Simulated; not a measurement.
# C: a line through an energy map, part 2 of 2

Aim: follow the energy of C (P6_3/mmc, No. 194; 4 atoms in the cell) along one coordinate, volume per atom, with the other held at c/a of the conventional cell = 1.664.

DFT PBE, scalar-relativistic, plane waves, PAW.

## 7. Grid point (5.538 Å³, 1.664)

A COD entry behind a cell of this session may itself be a prediction, so a difference from it is no test against experiment.

input.yaml

```yaml
crystal:
  lattice:
    - [2.4862472182, 0.0, 0.0]
    - [-1.2431236091, 2.1531532511, 0.0]
    - [0.0, 0.0, 4.1380305308]
  atoms:
    - { symbol: C, position: [0.3333333333, 0.6666666667, 0.0627314063] }
    - { symbol: C, position: [0.6666666667, 0.3333333333, 0.5627314063] }
    - { symbol: C, position: [0.3333333333, 0.6666666667, 0.4372685937] }
    - { symbol: C, position: [0.6666666667, 0.3333333333, 0.9372685937] }
basis:
  ecutwfc: 520.0
kpoints:
  mp_grid: { grid: [12, 12, 6] }
hamiltonian:
  xc: pbe
  pseudopotentials: { kind: paw, paw: { folder: soft_1 } }
scf:
  occupations: { method: gaussian, width: 0.05 }
output:
  forces: true
  stress: true
  eigenvalues: true
relax:
  adjacent_minimum: "off"
  f_tol: 0.01
  max_steps: 30
```

The run is started by

```console
$ dft run input.yaml --threads 1 --pin off --max-ram 2048MiB --backend cpu --events-out ev --progress --plain --runs-dir out
```

What it wrote (excerpt; [...] marks lines left out):

```text
[...]
relax step   3: F+E_penalty+E_count = -1003.10895590 eV  Δ(F+E_penalty+E_count) = -8.948e-6 eV  max|allowed force component| = 2.022e-5 eV/Å  Δτ_max = 0.0002 Å  (3 SCF iters, accepted)
SCF converged after 3 iterations
Free energy (F): -1003.108956 eV
[...]
E sigma→0 (E₀):  -1003.108956 eV
Fermi energy:    15.705245 eV
[...]
--- Forces (eV/Å), atoms counted from 1 ---
  atom   1  C     -0.00000000     0.00000000    -0.00002022
  atom   2  C     -0.00000000    -0.00000000    -0.00002022
  atom   3  C      0.00000000     0.00000000     0.00002022
  atom   4  C     -0.00000000    -0.00000000     0.00002022
[...]
--- Stress (GPa, compression-positive) ---
       13.867812       0.000000      -0.000000
       -0.000000      13.867812      -0.000000
       -0.000000      -0.000000      14.171356
  P = ⅓ Tr σ = 13.9690 GPa (139.690 kbar)
--- Band table (eV; the first three rows and the last of 76) ---
  k-point 0: bands = ["-8.0506", "-2.3315", "0.0967", "10.9214", "10.9214", "13.5681", "14.0860", "14.0860", "19.0957", "19.0957", "19.5069", "22.4823"]
[...]
--- Relaxed structure (3 steps of the walk, 3 accepted, 0 SCFs on fresh bases) ---
  F+E_penalty+E_count = -1003.10895590 eV   max|allowed force component| = 2.022e-5 eV/Å
  atoms:
    - { symbol: C, position: [0.3333333333333333, 0.6666666666666666, 0.06284637904658054] }
    - { symbol: C, position: [0.6666666666666666, 0.3333333333333333, 0.5628463790465804] }
    - { symbol: C, position: [0.3333333333333333, 0.6666666666666666, 0.4371536209534194] }
    - { symbol: C, position: [0.6666666666666666, 0.3333333333333333, 0.9371536209534196] }
```

It took 2.2 s on 1 thread of Intel Xeon 6975P-C (Granite Rapids), shared host; peak memory 0.34 GiB.

Energy on the map's scale: 7 meV/atom.

## 8. The run at (5.709 Å³, 1.664)

input.yaml: that of step 7 with these lines changed.

```diff
@@ -2,5 +2,5 @@
   lattice:
-    - [2.4862472182, 0.0, 0.0]
-    - [-1.2431236091, 2.1531532511, 0.0]
-    - [0.0, 0.0, 4.1380305308]
+    - [2.5116408627, 0.0, 0.0]
+    - [-1.2558204313, 2.1751447923, 0.0]
+    - [0.0, 0.0, 4.1802949023]
   atoms:
```

The run is started by

```console
$ dft run input.yaml --threads 1 --pin off --max-ram 2048MiB --backend cpu --events-out ev --progress --plain --runs-dir out
```

What it wrote (excerpt; [...] marks lines left out):

```text
Warning: output.stress: scf.convergence.dr2_threshold = 1e-7 eV (the SCF's general default) is looser than the 4e-10 eV advised for a printed stress (1e-10 eV for each atom of the cell: 4). What an SCF threshold leaves in a stress goes as its square root, and in the free energy as the [...]
Warning: RAYON_NUM_THREADS=1 ignored (pool sized by the plan → 1); use --threads N
[...]
[... 3 set-up lines as earlier in the session ...]
[...]
Crystal: 4 atoms, lattice volume = 22.838 Å³
Basis set: ecut = 520 eV, 627 PW (Γ), exchange–correlation on 40×40×64 points (8 copies of the dense FFT grid, shifted against one another)
Bands: 12, of which v1, the nominal top of the filled ones, is band 8 counted from 1 (7 counted from 0)
[... 2 set-up lines as earlier in the session ...]
k-points: 76 of 864
[...]
--- Forces (eV/Å), atoms counted from 1 ---
  atom   1  C     -0.00000000    -0.00000000    -0.00084198
  atom   2  C      0.00000000     0.00000000    -0.00084198
  atom   3  C     -0.00000000    -0.00000000     0.00084198
  atom   4  C      0.00000000     0.00000000     0.00084198
[...]
--- Stress (GPa, compression-positive) ---
       -0.011278      -0.000000       0.000000
       -0.000000      -0.011278       0.000000
        0.000000       0.000000      -0.001704
  P = ⅓ Tr σ = -0.0081 GPa (-0.081 kbar)
--- Band table (eV; the first three rows and the last of 76) ---
  k-point 0: bands = ["-8.1933", "-2.6490", "-0.1067", "10.4439", "10.4439", "13.0378", "13.5074", "13.5074", "18.4801", "18.4801", "18.8433", "21.5370"]
[...]
--- Relaxed structure (2 steps of the walk, 2 accepted, 0 SCFs on fresh bases) ---
  F+E_penalty+E_count = -1003.13812667 eV   max|allowed force component| = 8.420e-4 eV/Å
  atoms:
    - { symbol: C, position: [0.33333333333333326, 0.6666666666666665, 0.06273140629999999] }
    - { symbol: C, position: [0.6666666666666665, 0.33333333333333326, 0.5627314062999998] }
    - { symbol: C, position: [0.33333333333333326, 0.6666666666666665, 0.4372685936999999] }
    - { symbol: C, position: [0.6666666666666665, 0.33333333333333326, 0.9372685936999998] }
```

It took 1.5 s on 1 thread of Intel Xeon 6975P-C (Granite Rapids), shared host; peak memory 0.34 GiB.

Step by step:

```csv
step,energy from step 1 (eV/cell),largest force component (eV/Å)
1,0.0000,0.0008
2,0.0000,0.0008
```

Step 1 is the start.

On the map this point reads 0 meV/atom.

## 9. Point (5.881 Å³, 1.664)

input.yaml: that of step 8 with these lines changed.

```diff
@@ -2,5 +2,5 @@
   lattice:
-    - [2.5116408627, 0.0, 0.0]
-    - [-1.2558204313, 2.1751447923, 0.0]
-    - [0.0, 0.0, 4.1802949023]
+    - [2.5365517059, 0.0, 0.0]
+    - [-1.2682758529, 2.1967182154, 0.0]
+    - [0.0, 0.0, 4.2217557148]
   atoms:
```

The run is started by

```console
$ dft run input.yaml --threads 1 --pin off --max-ram 2048MiB --backend cpu --events-out ev --progress --plain --runs-dir out
```

What it wrote (excerpt; [...] marks lines left out):

```text
[...]
relax step   3: F+E_penalty+E_count = -1003.11147967 eV  Δ(F+E_penalty+E_count) = -9.185e-6 eV  max|allowed force component| = 4.576e-5 eV/Å  Δτ_max = 0.0003 Å  (3 SCF iters, accepted)
SCF converged after 3 iterations
Free energy (F): -1003.111480 eV
[...]
E sigma→0 (E₀):  -1003.111480 eV
Fermi energy:    14.696911 eV
[...]
--- Forces (eV/Å), atoms counted from 1 ---
  atom   1  C      0.00000000    -0.00000000    -0.00004576
  atom   2  C     -0.00000000     0.00000000    -0.00004576
  atom   3  C      0.00000000    -0.00000000     0.00004576
  atom   4  C     -0.00000000     0.00000000     0.00004576
[...]
--- Stress (GPa, compression-positive) ---
      -12.092685      -0.000000       0.000000
       -0.000000     -12.092685       0.000000
        0.000000       0.000000     -12.259635
  P = ⅓ Tr σ = -12.1483 GPa (-121.483 kbar)
--- Band table (eV; the first three rows and the last of 76) ---
  k-point 0: bands = ["-8.3275", "-2.9492", "-0.2998", "9.9910", "9.9910", "12.5361", "12.9585", "12.9585", "17.8950", "17.8950", "18.2106", "20.6384"]
[...]
--- Relaxed structure (3 steps of the walk, 3 accepted, 0 SCFs on fresh bases) ---
  F+E_penalty+E_count = -1003.11147967 eV   max|allowed force component| = 4.576e-5 eV/Å
  atoms:
    - { symbol: C, position: [0.3333333333333333, 0.6666666666666667, 0.06260941275195056] }
    - { symbol: C, position: [0.6666666666666667, 0.33333333333333337, 0.5626094127519505] }
    - { symbol: C, position: [0.3333333333333333, 0.6666666666666667, 0.43739058724804947] }
    - { symbol: C, position: [0.6666666666666667, 0.33333333333333337, 0.9373905872480496] }
```

It took 2.3 s on 1 thread of Intel Xeon 6975P-C (Granite Rapids), shared host; peak memory 0.34 GiB.

That is 7 meV/atom from the zero.

## 10. The run at (6.052 Å³, 1.664)

input.yaml: that of step 9 with these lines changed.

```diff
@@ -2,5 +2,5 @@
   lattice:
-    - [2.5365517059, 0.0, 0.0]
-    - [-1.2682758529, 2.1967182154, 0.0]
-    - [0.0, 0.0, 4.2217557148]
+    - [2.5609020406, 0.0, 0.0]
+    - [-1.2804510203, 2.2178062238, 0.0]
+    - [0.0, 0.0, 4.2622836349]
   atoms:
```

The run is started by

```console
$ dft run input.yaml --threads 1 --pin off --max-ram 2048MiB --backend cpu --events-out ev --progress --plain --runs-dir out
```

What it wrote (excerpt; [...] marks lines left out):

```text
[...]
relax step   3: F+E_penalty+E_count = -1003.03667004 eV  Δ(F+E_penalty+E_count) = -3.459e-5 eV  max|allowed force component| = 1.192e-4 eV/Å  Δτ_max = 0.0005 Å  (3 SCF iters, accepted)
SCF converged after 3 iterations
Free energy (F): -1003.036670 eV
[...]
E sigma→0 (E₀):  -1003.036670 eV
Fermi energy:    14.231005 eV
[...]
--- Forces (eV/Å), atoms counted from 1 ---
  atom   1  C     -0.00000000     0.00000000    -0.00011921
  atom   2  C     -0.00000000    -0.00000000    -0.00011921
  atom   3  C     -0.00000000     0.00000000     0.00011921
  atom   4  C     -0.00000000    -0.00000000     0.00011921
[...]
--- Stress (GPa, compression-positive) ---
      -22.569311      -0.000000      -0.000000
       -0.000000     -22.569311       0.000000
       -0.000000       0.000000     -22.813516
  P = ⅓ Tr σ = -22.6507 GPa (-226.507 kbar)
--- Band table (eV; the first three rows and the last of 76) ---
  k-point 0: bands = ["-8.4536", "-3.2321", "-0.4831", "9.5627", "9.5627", "12.0618", "12.4395", "12.4395", "17.3398", "17.3398", "17.6100", "19.7868"]
[...]
--- Relaxed structure (3 steps of the walk, 3 accepted, 0 SCFs on fresh bases) ---
  F+E_penalty+E_count = -1003.03667004 eV   max|allowed force component| = 1.192e-4 eV/Å
  atoms:
    - { symbol: C, position: [0.33333333333333326, 0.6666666666666665, 0.06248946135720953] }
    - { symbol: C, position: [0.6666666666666665, 0.33333333333333326, 0.5624894613572095] }
    - { symbol: C, position: [0.33333333333333326, 0.6666666666666665, 0.4375105386427904] }
    - { symbol: C, position: [0.6666666666666665, 0.33333333333333326, 0.9375105386427903] }
```

Wall time 2.2 s (1 thread of Intel Xeon 6975P-C (Granite Rapids), shared host); peak memory 0.34 GiB.

That is 25 meV/atom from the zero.

## 11. Point (6.223 Å³, 1.664)

input.yaml: that of step 10 with these lines changed.

```diff
@@ -2,5 +2,5 @@
   lattice:
-    - [2.5609020406, 0.0, 0.0]
-    - [-1.2804510203, 2.2178062238, 0.0]
-    - [0.0, 0.0, 4.2622836349]
+    - [2.5847979074, 0.0, 0.0]
+    - [-1.2923989537, 2.2385006514, 0.0]
+    - [0.0, 0.0, 4.3020551529]
   atoms:
```

The run is started by

```console
$ dft run input.yaml --threads 1 --pin off --max-ram 2048MiB --backend cpu --events-out ev --progress --plain --runs-dir out
```

What it wrote (excerpt; [...] marks lines left out):

```text
[...]
relax step   4: F+E_penalty+E_count = -1002.92005690 eV  Δ(F+E_penalty+E_count) = -2.090e-10 eV  max|allowed force component| = 2.446e-4 eV/Å  Δτ_max = 0.0000 Å  (2 SCF iters, accepted)
SCF converged after 2 iterations
Free energy (F): -1002.920057 eV
[...]
E sigma→0 (E₀):  -1002.920057 eV
Fermi energy:    13.787133 eV
[...]
--- Forces (eV/Å), atoms counted from 1 ---
  atom   1  C     -0.00000000     0.00000000    -0.00024456
  atom   2  C      0.00000000    -0.00000000    -0.00024456
  atom   3  C      0.00000000     0.00000000     0.00024456
  atom   4  C      0.00000000    -0.00000000     0.00024456
[...]
--- Stress (GPa, compression-positive) ---
      -31.683966      -0.000000      -0.000000
       -0.000000     -31.683966       0.000000
       -0.000000       0.000000     -31.921285
  P = ⅓ Tr σ = -31.7631 GPa (-317.631 kbar)
--- Band table (eV; the first three rows and the last of 76) ---
  k-point 0: bands = ["-8.5725", "-3.5002", "-0.6579", "9.1557", "9.1557", "11.6115", "11.9464", "11.9464", "16.8108", "16.8108", "17.0367", "18.9757"]
[...]
--- Relaxed structure (4 steps of the walk, 4 accepted, 0 SCFs on fresh bases) ---
  F+E_penalty+E_count = -1002.92005690 eV   max|allowed force component| = 2.446e-4 eV/Å
  atoms:
    - { symbol: C, position: [0.3333333333333333, 0.6666666666666666, 0.06236840546540426] }
    - { symbol: C, position: [0.6666666666666666, 0.3333333333333333, 0.562368405465404] }
    - { symbol: C, position: [0.3333333333333333, 0.6666666666666666, 0.43763159453459566] }
    - { symbol: C, position: [0.6666666666666666, 0.3333333333333333, 0.9376315945345958] }
```

It took 3 s on 1 thread of Intel Xeon 6975P-C (Granite Rapids), shared host; peak memory 0.34 GiB.

On the map this point reads 55 meV/atom.

## 12. Grid point (6.395 Å³, 1.664)

input.yaml: that of step 11 with these lines changed.

```diff
@@ -2,5 +2,5 @@
   lattice:
-    - [2.5847979074, 0.0, 0.0]
-    - [-1.2923989537, 2.2385006514, 0.0]
-    - [0.0, 0.0, 4.3020551529]
+    - [2.6083959028, 0.0, 0.0]
+    - [-1.3041979514, 2.2589371149, 0.0]
+    - [0.0, 0.0, 4.3413309034]
   atoms:
```

The run is started by

```console
$ dft run input.yaml --threads 1 --pin off --max-ram 2048MiB --backend cpu --events-out ev --progress --plain --runs-dir out
```

What it wrote (excerpt; [...] marks lines left out):

```text
Warning: output.stress: scf.convergence.dr2_threshold = 1e-7 eV (the SCF's general default) is looser than the 4e-10 eV advised for a printed stress (1e-10 eV for each atom of the cell: 4). What an SCF threshold leaves in a stress goes as its square root, and in the free energy as the [...]
Warning: RAYON_NUM_THREADS=1 ignored (pool sized by the plan → 1); use --threads N
[...]
[... 3 set-up lines as earlier in the session ...]
[...]
Crystal: 4 atoms, lattice volume = 25.580 Å³
Basis set: ecut = 520 eV, 701 PW (Γ), exchange–correlation on 40×40×72 points (8 copies of the dense FFT grid, shifted against one another)
Bands: 12, of which v1, the nominal top of the filled ones, is band 8 counted from 1 (7 counted from 0)
[... 1 set-up line as earlier in the session ...]
Space group: P63/mmc (ITA 194), of the structure as read, at distance tolerance 2.9e-5 Å
k-points: 76 of 864
[...]
--- Forces (eV/Å), atoms counted from 1 ---
  atom   1  C     -0.00000000    -0.00000000    -0.00037157
  atom   2  C      0.00000000     0.00000000    -0.00037157
  atom   3  C      0.00000000    -0.00000000     0.00037157
  atom   4  C     -0.00000000     0.00000000     0.00037157
[...]
--- Stress (GPa, compression-positive) ---
      -39.650912       0.000000       0.000000
        0.000000     -39.650912       0.000000
        0.000000       0.000000     -39.812093
  P = ⅓ Tr σ = -39.7046 GPa (-397.046 kbar)
--- Band table (eV; the first three rows and the last of 76) ---
  k-point 0: bands = ["-8.6855", "-3.7561", "-0.8256", "8.7662", "8.7662", "11.1810", "11.4745", "11.4745", "16.3032", "16.3032", "16.4856", "18.1980"]
[...]
--- Relaxed structure (4 steps of the walk, 4 accepted, 0 SCFs on fresh bases) ---
  F+E_penalty+E_count = -1002.76620194 eV   max|allowed force component| = 3.716e-4 eV/Å
  atoms:
    - { symbol: C, position: [0.3333333333333333, 0.6666666666666666, 0.06224568136251682] }
    - { symbol: C, position: [0.6666666666666665, 0.3333333333333333, 0.5622456813625167] }
    - { symbol: C, position: [0.3333333333333333, 0.6666666666666666, 0.43775431863748315] }
    - { symbol: C, position: [0.6666666666666665, 0.3333333333333333, 0.9377543186374832] }
```

It took 3 s on 1 thread of Intel Xeon 6975P-C (Granite Rapids), shared host; peak memory 0.34 GiB.

Step by step:

| step | energy from step 1 (eV/cell) | largest force component (eV/Å) |
| --- | --- | --- |
| 1 | 0.0000 | 0.1185 |
| 2 | -0.0004 | 0.0598 |
| 3 | -0.0005 | 0.0003 |
| 4 | -0.0005 | 0.0004 |

Step 1 is the start.

On the map this point reads 93 meV/atom.

## 13. Results

What follows sums up all 2 parts.

| volume per atom (Å³) | step | energy (meV/atom) | slope (meV/atom per Å³) | pressure (GPa) | band gap on the k-mesh (eV) |
| --- | --- | --- | --- | --- | --- |
| 5.024 | 3 | 136 | −437 | 70 | 2.81 |
| 5.196 | 4 | 72 | −303 | 49 | 2.96 |
| 5.367 | 5 | 31 | −187 | 30 | 3.11 |
| 5.538 | 7 | 7 | −87 | 14 | 3.24 |
| 5.709 | 8 | 0 | 0 | 0 | 3.36 |
| 5.881 | 9 | 7 | 76 | −12 | 3.48 |
| 6.052 | 10 | 25 | 141 | −23 | 3.58 |
| 6.223 | 11 | 55 | 198 | −32 | 3.68 |
| 6.395 | 12 | 93 | 248 | −40 | 3.77 |

Energies count from the relaxed crystal. Slopes come from the forces (and the stress, where the cell changes), not from differences of energies.

```csv
run,outcome
"step 6, run with mp_grid.grid [8, 8, 4], ecutwfc left out (against step 5)",+1.9 meV/atom; the gap on the mesh goes from 3.11 to 3.49 eV
```

What this shows: Along the line the energy is lowest at 5.709 Å³, 0 meV/atom from the zero. Energies and slopes round the minimum, fitted together, put the minimum at 5.7095 Å³, with a curvature of about 470 meV/atom per (Å³)². V·d²E/dV² there is about 430 GPa, a bulk modulus under this line's constraint. The highest point computed, at 5.024 Å³, lies 136 meV/atom above the lowest. This is one cut through a surface in two coordinates; it holds the lowest point sampled, which need not be a minimum. 

These are semilocal Kohn-Sham gaps, which aren't the measured quantity. Such gaps usually fall short of the measured ones.
